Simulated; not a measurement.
**InH3+ (doublet): B3LYP, wB97M-V, B2PLYP over a scan of the scale of all distances, def2-SVP**

How well do these functionals follow the top wave-function level for InH3+ (doublet) over a scan of the scale of all distances?

Program: an electronic-structure code, Gaussian basis. Level of theory: def2-SVP, all electrons in the functionals, frozen cores in the correlation of double hybrids and RPA. These are calculated values, not measurements.

Plan: B3LYP, wB97M-V, B2PLYP, at 0.893; 1.000; 1.123; 1.291; 1.495; 1.743; 1.979; 2.402.

27 further runs of the same task are left out: 9 for a known fault of the program, 14 that didn't finish, 4 set aside as unsound or not needed.

**1. What is computed**

The geometry derives from a PBE0/def2-TZVP stationary point (not a proven minimum). All distances are scaled together. No spin-orbit coupling is included. Elements past krypton take def2 core potentials.

4 atoms, charge 1, spin multiplicity 2.

Atoms are counted from 1 here; the program's logs count them from 0.

Bond lengths: In1–H3 1.669 Å, In1–H4 1.668 Å. Angles: H3–In1–H4 174.7°.

No dispersion term is added; wB97M-V holds VV10 nonlocal correlation. B3LYP takes the VWN-RPA correlation.

The geometry shown and the zero of energy belong to the point 1.000. The yardstick, FCI, and other wave-function levels (R restricted, U unrestricted, valence and pair active spaces) come from earlier runs.

**2. B3LYP, 0.893**

File in.yaml:

```yaml
crystal:
  periodic: [false, false, false]
  atoms:
    - {symbol: In, position_ang: [0.000000, -0.016779, 0.000494]}
    - {symbol: H, position_ang: [0.000000, 2.083413, -0.061112]}
    - {symbol: H, position_ang: [0.000000, -0.128851, -1.485264]}
    - {symbol: H, position_ang: [0.000000, -0.043164, 1.490127]}
basis:
  gaussian: {orbitals: def2-SVP}
total_charge: 1
magnetization: {spin_polarized: true, initial_magnetization: 1}
hamiltonian: {xc: {name: B3LYP}}
```

The run is started by

```
$ dft run in.yaml --threads 1 --pin off --events-out ev --progress --plain --max-ram 2393MiB
```

Output (excerpt; [...] marks lines left out):

```text
Functional definition: B3LYP
  name "B3LYP"
  cite "Stephens, Devlin, Chabalowski & Frisch, J. Phys. Chem. 98, 11623 (1994) doi:10.1021/j100096a001"
  cite "Becke, Phys. Rev. A 38, 3098 (1988) doi:10.1103/PhysRevA.38.3098"
  cite "Lee, Yang & Parr, Phys. Rev. B 37, 785 (1988) doi:10.1103/PhysRevB.37.785"
  cite "Vosko, Wilk & Nusair, Can. J. Phys. 58, 1200 (1980) doi:10.1139/p80-159"
[...]
492 factors; integrals over basis functions are off by at most 5.6e-4 eV
[...]
mean field -5212.97774838 eV, -191.5733987699 hartree, gradient 2.8e-5 eV, S^2 0.752523; 0 other end points of the search recorded, 0 dependent functions left out
reference -5212.97796577 eV, -191.5734067588 hartree; 12, 11 occupied and 29, 30 virtual orbitals, 492 factors
Total energy: -5212.97796577 eV, -191.5734067588 hartree
```

Run time: 3.1 s. Hardware: 1 thread of Intel Xeon at 2.50GHz, shared host.

From the report: ⟨S²⟩ of the determinant 0.753 (pure doublet: 0.75).

**3. B3LYP, 1.000**

File in.yaml:

```yaml
crystal:
  periodic: [false, false, false]
  atoms:
    - {symbol: In, position_ang: [0.000000, -0.018790, 0.000553]}
    - {symbol: H, position_ang: [0.000000, 2.333049, -0.068435]}
    - {symbol: H, position_ang: [0.000000, -0.144290, -1.663229]}
    - {symbol: H, position_ang: [0.000000, -0.048336, 1.668675]}
basis:
  gaussian: {orbitals: def2-SVP}
total_charge: 1
magnetization: {spin_polarized: true, initial_magnetization: 1}
hamiltonian: {xc: {name: B3LYP}}
```

Same command.

Output (excerpt; [...] marks lines left out):

```text
Functional definition: B3LYP
  name "B3LYP"
  cite "Stephens, Devlin, Chabalowski & Frisch, J. Phys. Chem. 98, 11623 (1994) doi:10.1021/j100096a001"
  cite "Becke, Phys. Rev. A 38, 3098 (1988) doi:10.1103/PhysRevA.38.3098"
  cite "Lee, Yang & Parr, Phys. Rev. B 37, 785 (1988) doi:10.1103/PhysRevB.37.785"
  cite "Vosko, Wilk & Nusair, Can. J. Phys. 58, 1200 (1980) doi:10.1139/p80-159"
[...]
492 factors; integrals over basis functions are off by at most 6.8e-4 eV
[...]
mean field -5213.66635658 eV, -191.5987046545 hartree, gradient 6.4e-5 eV, S^2 0.751462; 0 other end points of the search recorded, 0 dependent functions left out
reference -5213.66658055 eV, -191.5987128850 hartree; 12, 11 occupied and 29, 30 virtual orbitals, 492 factors
Total energy: -5213.66658055 eV, -191.5987128850 hartree
```

It took 3.8 s on 1 thread of Intel Xeon at 2.50GHz, shared host.

From the report: ⟨S²⟩ of the determinant 0.751 (pure doublet: 0.75).

**4. B3LYP, 1.123**

File in.yaml:

```yaml
crystal:
  periodic: [false, false, false]
  atoms:
    - {symbol: In, position_ang: [0.000000, -0.021101, 0.000621]}
    - {symbol: H, position_ang: [0.000000, 2.620014, -0.076853]}
    - {symbol: H, position_ang: [0.000000, -0.162038, -1.867806]}
    - {symbol: H, position_ang: [0.000000, -0.054281, 1.873922]}
basis:
  gaussian: {orbitals: def2-SVP}
total_charge: 1
magnetization: {spin_polarized: true, initial_magnetization: 1}
hamiltonian: {xc: {name: B3LYP}}
```

Same command.

Output (excerpt; [...] marks lines left out):

```text
Functional definition: B3LYP
  name "B3LYP"
  cite "Stephens, Devlin, Chabalowski & Frisch, J. Phys. Chem. 98, 11623 (1994) doi:10.1021/j100096a001"
  cite "Becke, Phys. Rev. A 38, 3098 (1988) doi:10.1103/PhysRevA.38.3098"
  cite "Lee, Yang & Parr, Phys. Rev. B 37, 785 (1988) doi:10.1103/PhysRevB.37.785"
  cite "Vosko, Wilk & Nusair, Can. J. Phys. 58, 1200 (1980) doi:10.1139/p80-159"
[...]
492 factors; integrals over basis functions are off by at most 5.1e-4 eV
[...]
mean field -5213.26648866 eV, -191.5840097792 hartree, gradient 3.2e-5 eV, S^2 0.750781; 0 other end points of the search recorded, 0 dependent functions left out
reference -5213.26672148 eV, -191.5840183352 hartree; 12, 11 occupied and 29, 30 virtual orbitals, 492 factors
Total energy: -5213.26672148 eV, -191.5840183352 hartree
```

Wall time 3.7 s (1 thread of Intel Xeon at 2.50GHz, shared host).

From the report: ⟨S²⟩ of the determinant 0.751 (pure doublet: 0.75).

From 1.000: +38.6 kJ/mol.

**5. B3LYP, 1.291**

File in.yaml:

```yaml
crystal:
  periodic: [false, false, false]
  atoms:
    - {symbol: In, position_ang: [0.000000, -0.024258, 0.000714]}
    - {symbol: H, position_ang: [0.000000, 3.011966, -0.088350]}
    - {symbol: H, position_ang: [0.000000, -0.186278, -2.147229]}
    - {symbol: H, position_ang: [0.000000, -0.062402, 2.154259]}
basis:
  gaussian: {orbitals: def2-SVP}
total_charge: 1
magnetization: {spin_polarized: true, initial_magnetization: 1}
hamiltonian: {xc: {name: B3LYP}}
```

The command is unchanged.

Output (excerpt; [...] marks lines left out):

```text
Functional definition: B3LYP
  name "B3LYP"
  cite "Stephens, Devlin, Chabalowski & Frisch, J. Phys. Chem. 98, 11623 (1994) doi:10.1021/j100096a001"
  cite "Becke, Phys. Rev. A 38, 3098 (1988) doi:10.1103/PhysRevA.38.3098"
  cite "Lee, Yang & Parr, Phys. Rev. B 37, 785 (1988) doi:10.1103/PhysRevB.37.785"
  cite "Vosko, Wilk & Nusair, Can. J. Phys. 58, 1200 (1980) doi:10.1139/p80-159"
[...]
492 factors; integrals over basis functions are off by at most 6.3e-4 eV
[...]
mean field -5211.98825591 eV, -191.5370355920 hartree, gradient 1.2e-5 eV, S^2 0.807240; 2 other end points of the search recorded, 0 dependent functions left out
reference -5211.98850333 eV, -191.5370446846 hartree; 12, 11 occupied and 29, 30 virtual orbitals, 492 factors
Total energy: -5211.98850333 eV, -191.5370446846 hartree
```

Wall time 16 s (1 thread of Intel Xeon at 2.50GHz, shared host).

From the report: ⟨S²⟩ of the determinant 0.807 (pure doublet: 0.75).

From 1.000: +161.9 kJ/mol.

**6. B3LYP, 1.495**

File in.yaml:

```yaml
crystal:
  periodic: [false, false, false]
  atoms:
    - {symbol: In, position_ang: [0.000000, -0.028091, 0.000827]}
    - {symbol: H, position_ang: [0.000000, 3.487908, -0.102310]}
    - {symbol: H, position_ang: [0.000000, -0.215713, -2.486527]}
    - {symbol: H, position_ang: [0.000000, -0.072262, 2.494669]}
basis:
  gaussian: {orbitals: def2-SVP}
total_charge: 1
magnetization: {spin_polarized: true, initial_magnetization: 1}
hamiltonian: {xc: {name: B3LYP}}
```

Same command.

Output (excerpt; [...] marks lines left out):

```text
Functional definition: B3LYP
  name "B3LYP"
  cite "Stephens, Devlin, Chabalowski & Frisch, J. Phys. Chem. 98, 11623 (1994) doi:10.1021/j100096a001"
  cite "Becke, Phys. Rev. A 38, 3098 (1988) doi:10.1103/PhysRevA.38.3098"
  cite "Lee, Yang & Parr, Phys. Rev. B 37, 785 (1988) doi:10.1103/PhysRevB.37.785"
  cite "Vosko, Wilk & Nusair, Can. J. Phys. 58, 1200 (1980) doi:10.1139/p80-159"
[...]
492 factors; integrals over basis functions are off by at most 5.9e-4 eV
[...]
mean field -5210.98629707 eV, -191.5002142840 hartree, gradient 1.8e-5 eV, S^2 1.569000; 6 other end points of the search recorded, 0 dependent functions left out
reference -5210.98656562 eV, -191.5002241531 hartree; 12, 11 occupied and 29, 30 virtual orbitals, 492 factors
Total energy: -5210.98656562 eV, -191.5002241531 hartree
```

Run time: 16 s. Hardware: 1 thread of Intel Xeon at 2.50GHz, shared host.

From the report: ⟨S²⟩ of the determinant 1.569 (pure doublet: 0.75). The determinant is far from a pure spin state, so its energy mixes those of several spin states (harmless only where they are near-degenerate, as at dissociation).

From 1.000: +258.6 kJ/mol.

**7. B3LYP, 1.743**

File in.yaml:

```yaml
crystal:
  periodic: [false, false, false]
  atoms:
    - {symbol: In, position_ang: [0.000000, -0.032751, 0.000964]}
    - {symbol: H, position_ang: [0.000000, 4.066505, -0.119282]}
    - {symbol: H, position_ang: [0.000000, -0.251497, -2.899008]}
    - {symbol: H, position_ang: [0.000000, -0.084249, 2.908500]}
basis:
  gaussian: {orbitals: def2-SVP}
total_charge: 1
magnetization: {spin_polarized: true, initial_magnetization: 1}
hamiltonian: {xc: {name: B3LYP}}
```

Same command.

Output (excerpt; [...] marks lines left out):

```text
Functional definition: B3LYP
  name "B3LYP"
  cite "Stephens, Devlin, Chabalowski & Frisch, J. Phys. Chem. 98, 11623 (1994) doi:10.1021/j100096a001"
  cite "Becke, Phys. Rev. A 38, 3098 (1988) doi:10.1103/PhysRevA.38.3098"
  cite "Lee, Yang & Parr, Phys. Rev. B 37, 785 (1988) doi:10.1103/PhysRevB.37.785"
  cite "Vosko, Wilk & Nusair, Can. J. Phys. 58, 1200 (1980) doi:10.1139/p80-159"
[...]
492 factors; integrals over basis functions are off by at most 3.5e-4 eV
[...]
mean field -5210.64953182 eV, -191.4878383892 hartree, gradient 8.8e-6 eV, S^2 1.730496; 6 other end points of the search recorded, 0 dependent functions left out
reference -5210.64983289 eV, -191.4878494533 hartree; 12, 11 occupied and 29, 30 virtual orbitals, 492 factors
Total energy: -5210.64983289 eV, -191.4878494533 hartree
```

It took 9.5 s on 1 thread of Intel Xeon at 2.50GHz, shared host.

From the report: ⟨S²⟩ of the determinant 1.730 (pure doublet: 0.75). The determinant is far from a pure spin state, so its energy mixes those of several spin states (harmless only where they are near-degenerate, as at dissociation).

From 1.000: +291.1 kJ/mol.

**8. B3LYP, 1.979**

File in.yaml:

```yaml
crystal:
  periodic: [false, false, false]
  atoms:
    - {symbol: In, position_ang: [0.000000, -0.037185, 0.001094]}
    - {symbol: H, position_ang: [0.000000, 4.617104, -0.135433]}
    - {symbol: H, position_ang: [0.000000, -0.285550, -3.291530]}
    - {symbol: H, position_ang: [0.000000, -0.095657, 3.302308]}
basis:
  gaussian: {orbitals: def2-SVP}
total_charge: 1
magnetization: {spin_polarized: true, initial_magnetization: 1}
hamiltonian: {xc: {name: B3LYP}}
```

Launched as before.

Output (excerpt; [...] marks lines left out):

```text
Functional definition: B3LYP
  name "B3LYP"
  cite "Stephens, Devlin, Chabalowski & Frisch, J. Phys. Chem. 98, 11623 (1994) doi:10.1021/j100096a001"
  cite "Becke, Phys. Rev. A 38, 3098 (1988) doi:10.1103/PhysRevA.38.3098"
  cite "Lee, Yang & Parr, Phys. Rev. B 37, 785 (1988) doi:10.1103/PhysRevB.37.785"
  cite "Vosko, Wilk & Nusair, Can. J. Phys. 58, 1200 (1980) doi:10.1139/p80-159"
[...]
492 factors; integrals over basis functions are off by at most 5.3e-4 eV
[...]
mean field -5210.53781332 eV, -191.4837328100 hartree, gradient 1.5e-5 eV, S^2 1.746701; 5 other end points of the search recorded, 0 dependent functions left out
reference -5210.53814069 eV, -191.4837448409 hartree; 12, 11 occupied and 29, 30 virtual orbitals, 492 factors
Total energy: -5210.53814069 eV, -191.4837448409 hartree
```

Run time: 11 s. Hardware: 1 thread of Intel Xeon at 2.50GHz, shared host.

From the report: ⟨S²⟩ of the determinant 1.747 (pure doublet: 0.75). The determinant is far from a pure spin state, so its energy mixes those of several spin states (harmless only where they are near-degenerate, as at dissociation).

From 1.000: +301.8 kJ/mol.

**9. B3LYP, 2.402**

File in.yaml:

```yaml
crystal:
  periodic: [false, false, false]
  atoms:
    - {symbol: In, position_ang: [0.000000, -0.045133, 0.001328]}
    - {symbol: H, position_ang: [0.000000, 5.603984, -0.164381]}
    - {symbol: H, position_ang: [0.000000, -0.346584, -3.995076]}
    - {symbol: H, position_ang: [0.000000, -0.116103, 4.008157]}
basis:
  gaussian: {orbitals: def2-SVP}
total_charge: 1
magnetization: {spin_polarized: true, initial_magnetization: 1}
hamiltonian: {xc: {name: B3LYP}}
```

The command is unchanged.

Output (excerpt; [...] marks lines left out):

```text
Functional definition: B3LYP
  name "B3LYP"
  cite "Stephens, Devlin, Chabalowski & Frisch, J. Phys. Chem. 98, 11623 (1994) doi:10.1021/j100096a001"
  cite "Becke, Phys. Rev. A 38, 3098 (1988) doi:10.1103/PhysRevA.38.3098"
  cite "Lee, Yang & Parr, Phys. Rev. B 37, 785 (1988) doi:10.1103/PhysRevB.37.785"
  cite "Vosko, Wilk & Nusair, Can. J. Phys. 58, 1200 (1980) doi:10.1139/p80-159"
[...]
492 factors; integrals over basis functions are off by at most 5.3e-4 eV
[...]
mean field -5210.44729952 eV, -191.4804064894 hartree, gradient 1.1e-5 eV, S^2 1.749770; 5 other end points of the search recorded, 0 dependent functions left out
reference -5210.44768950 eV, -191.4804208207 hartree; 12, 11 occupied and 29, 30 virtual orbitals, 492 factors
Total energy: -5210.44768950 eV, -191.4804208207 hartree
```

Run time: 9.5 s. Hardware: 1 thread of Intel Xeon at 2.50GHz, shared host.

From the report: ⟨S²⟩ of the determinant 1.750 (pure doublet: 0.75). The determinant is far from a pure spin state, so its energy mixes those of several spin states (harmless only where they are near-degenerate, as at dissociation).

From 1.000: +310.6 kJ/mol.

**10. wB97M-V, 0.893**

File in.yaml:

```yaml
crystal:
  periodic: [false, false, false]
  atoms:
    - {symbol: In, position_ang: [0.000000, -0.016779, 0.000494]}
    - {symbol: H, position_ang: [0.000000, 2.083413, -0.061112]}
    - {symbol: H, position_ang: [0.000000, -0.128851, -1.485264]}
    - {symbol: H, position_ang: [0.000000, -0.043164, 1.490127]}
basis:
  gaussian: {orbitals: def2-SVP}
total_charge: 1
magnetization: {spin_polarized: true, initial_magnetization: 1}
hamiltonian: {xc: {name: wB97M-V}}
output: {forces: true, orbitals: {seedname: orbitals}}
```

The command is unchanged.

Output:

```text
Functional definition: wB97M-V
  name "wB97M-V"
  cite "Mardirossian & Head-Gordon, J. Chem. Phys. 144, 214110 (2016) doi:10.1063/1.4952647"
  cite "Becke, J. Chem. Phys. 107, 8554 (1997) doi:10.1063/1.475007"
  cite "Vydrov & Van Voorhis, J. Chem. Phys. 133, 244103 (2010) doi:10.1063/1.3521275"
  # Of w^i u^j: cxij and so on, Table III.
  parameter omega = 0.3/bohr
  parameter cx = 0.15
  parameter cx01 = 1.007
  parameter cx10 = 0.259
  parameter css00 = 0.443
  parameter css04 = -1.437
  parameter css10 = -4.535
  parameter css20 = -3.390
  parameter css43 = 4.278
  parameter cos00 = 1.000
  parameter cos10 = 1.358
  parameter cos20 = 2.924
  parameter cos21 = -8.812
  parameter cos60 = -1.390
  parameter cos61 = 9.142
  parameter b = 6.0
  parameter c = 0.01
  gx(w, u) = 1 - cx + cx01*u + cx10*w
  gss(w, u) = css00 + css04*u^4 + css10*w + css20*w^2 + css43*w^4*u^3
  gos(w, u) = cos00 + cos10*w + (cos20 + cos21*u)*w^2 + (cos60 + cos61*u)*w^6
  exchange = spin_sum(e_x_unif_sr(omega)*gx(b97_w, b97_u_x)) + cx*exact_x_sr(omega) + exact_x_lr(omega)
  correlation = spin_sum(e_c_pw_mod_same_spin*gss(b97_w, b97_u_same))
      + integral(e_c_pw_mod_opposite_spin*gos(b97_w_opposite, b97_u_opposite)) + vv10(b, c)
492 factors; integrals over basis functions are off by at most 5.6e-4 eV
145 factors; integrals over basis functions are off by at most 1.1e-5 eV
mean field evaluation 1: about -5208.6781 eV, gradient 6.3e0 eV
mean field evaluation 2: about -5209.0519 eV, gradient 1.3e0 eV
mean field evaluation 4: about -5209.0912 eV, gradient 5.7e-1 eV
mean field evaluation 8: about -5209.0985 eV, gradient 1.4e-2 eV
mean field evaluation 16: about -5209.0985 eV, gradient 7.2e-5 eV
mean field -5209.09848755 eV, -191.4308385639 hartree, gradient 7.2e-5 eV, S^2 0.752407; 0 other end points of the search recorded, 0 dependent functions left out
the calculation of the forces begins
reference -5209.09853703 eV, -191.4308403820 hartree; 12, 11 occupied and 29, 30 virtual orbitals, 492 factors
Total energy: -5209.09853703 eV, -191.4308403820 hartree
Atom 0 at     0.000000    -0.016779     0.000494 Å, force    -0.000000    -0.052129    -0.001380 eV/Å
Atom 1 at     0.000000     2.083413    -0.061112 Å, force     0.000000     0.452739    -0.013181 eV/Å
Atom 2 at     0.000000    -0.128851    -1.485264 Å, force    -0.000000    -0.309260    -3.776370 eV/Å
Atom 3 at     0.000000    -0.043164     1.490127 Å, force    -0.000000    -0.091350     3.790930 eV/Å
Dipole moment:    -0.000000     0.189095    -0.005571 e Å
```

Wall time 11 s (1 thread of Intel Xeon at 2.50GHz, shared host).

From the report: ⟨S²⟩ of the determinant 0.752 (pure doublet: 0.75).

**11. wB97M-V, 1.000**

File in.yaml:

```yaml
crystal:
  periodic: [false, false, false]
  atoms:
    - {symbol: In, position_ang: [0.000000, -0.018790, 0.000553]}
    - {symbol: H, position_ang: [0.000000, 2.333049, -0.068435]}
    - {symbol: H, position_ang: [0.000000, -0.144290, -1.663229]}
    - {symbol: H, position_ang: [0.000000, -0.048336, 1.668675]}
basis:
  gaussian: {orbitals: def2-SVP}
total_charge: 1
magnetization: {spin_polarized: true, initial_magnetization: 1}
hamiltonian: {xc: {name: wB97M-V}}
output: {forces: true, orbitals: {seedname: orbitals}}
```

Launched as before.

Output:

```text
Functional definition: wB97M-V
  name "wB97M-V"
  cite "Mardirossian & Head-Gordon, J. Chem. Phys. 144, 214110 (2016) doi:10.1063/1.4952647"
  cite "Becke, J. Chem. Phys. 107, 8554 (1997) doi:10.1063/1.475007"
  cite "Vydrov & Van Voorhis, J. Chem. Phys. 133, 244103 (2010) doi:10.1063/1.3521275"
  # Of w^i u^j: cxij and so on, Table III.
  parameter omega = 0.3/bohr
  parameter cx = 0.15
  parameter cx01 = 1.007
  parameter cx10 = 0.259
  parameter css00 = 0.443
  parameter css04 = -1.437
  parameter css10 = -4.535
  parameter css20 = -3.390
  parameter css43 = 4.278
  parameter cos00 = 1.000
  parameter cos10 = 1.358
  parameter cos20 = 2.924
  parameter cos21 = -8.812
  parameter cos60 = -1.390
  parameter cos61 = 9.142
  parameter b = 6.0
  parameter c = 0.01
  gx(w, u) = 1 - cx + cx01*u + cx10*w
  gss(w, u) = css00 + css04*u^4 + css10*w + css20*w^2 + css43*w^4*u^3
  gos(w, u) = cos00 + cos10*w + (cos20 + cos21*u)*w^2 + (cos60 + cos61*u)*w^6
  exchange = spin_sum(e_x_unif_sr(omega)*gx(b97_w, b97_u_x)) + cx*exact_x_sr(omega) + exact_x_lr(omega)
  correlation = spin_sum(e_c_pw_mod_same_spin*gss(b97_w, b97_u_same))
      + integral(e_c_pw_mod_opposite_spin*gos(b97_w_opposite, b97_u_opposite)) + vv10(b, c)
492 factors; integrals over basis functions are off by at most 6.8e-4 eV
146 factors; integrals over basis functions are off by at most 1.3e-5 eV
mean field evaluation 1: about -5209.3163 eV, gradient 5.8e0 eV
mean field evaluation 2: about -5209.7047 eV, gradient 1.4e0 eV
mean field evaluation 4: about -5209.7475 eV, gradient 6.1e-1 eV
mean field evaluation 8: about -5209.7546 eV, gradient 1.3e-2 eV
mean field evaluation 16: about -5209.7546 eV, gradient 3.1e-5 eV
mean field -5209.75461803 eV, -191.4549509142 hartree, gradient 3.1e-5 eV, S^2 0.751394; 0 other end points of the search recorded, 0 dependent functions left out
the calculation of the forces begins
reference -5209.75466668 eV, -191.4549527018 hartree; 12, 11 occupied and 29, 30 virtual orbitals, 492 factors
Total energy: -5209.75466668 eV, -191.4549527018 hartree
Atom 0 at     0.000000    -0.018790     0.000553 Å, force    -0.000000    -0.035678    -0.000741 eV/Å
Atom 1 at     0.000000     2.333049    -0.068435 Å, force     0.000000     0.057443    -0.001567 eV/Å
Atom 2 at     0.000000    -0.144290    -1.663229 Å, force    -0.000000    -0.011267    -0.010675 eV/Å
Atom 3 at     0.000000    -0.048336     1.668675 Å, force     0.000000    -0.010498     0.012983 eV/Å
Dipole moment:    -0.000000     0.189767    -0.005562 e Å
```

Wall time 12 s (1 thread of Intel Xeon at 2.50GHz, shared host).

From the report: ⟨S²⟩ of the determinant 0.751 (pure doublet: 0.75).

(Part 1 of 3 ends here.)
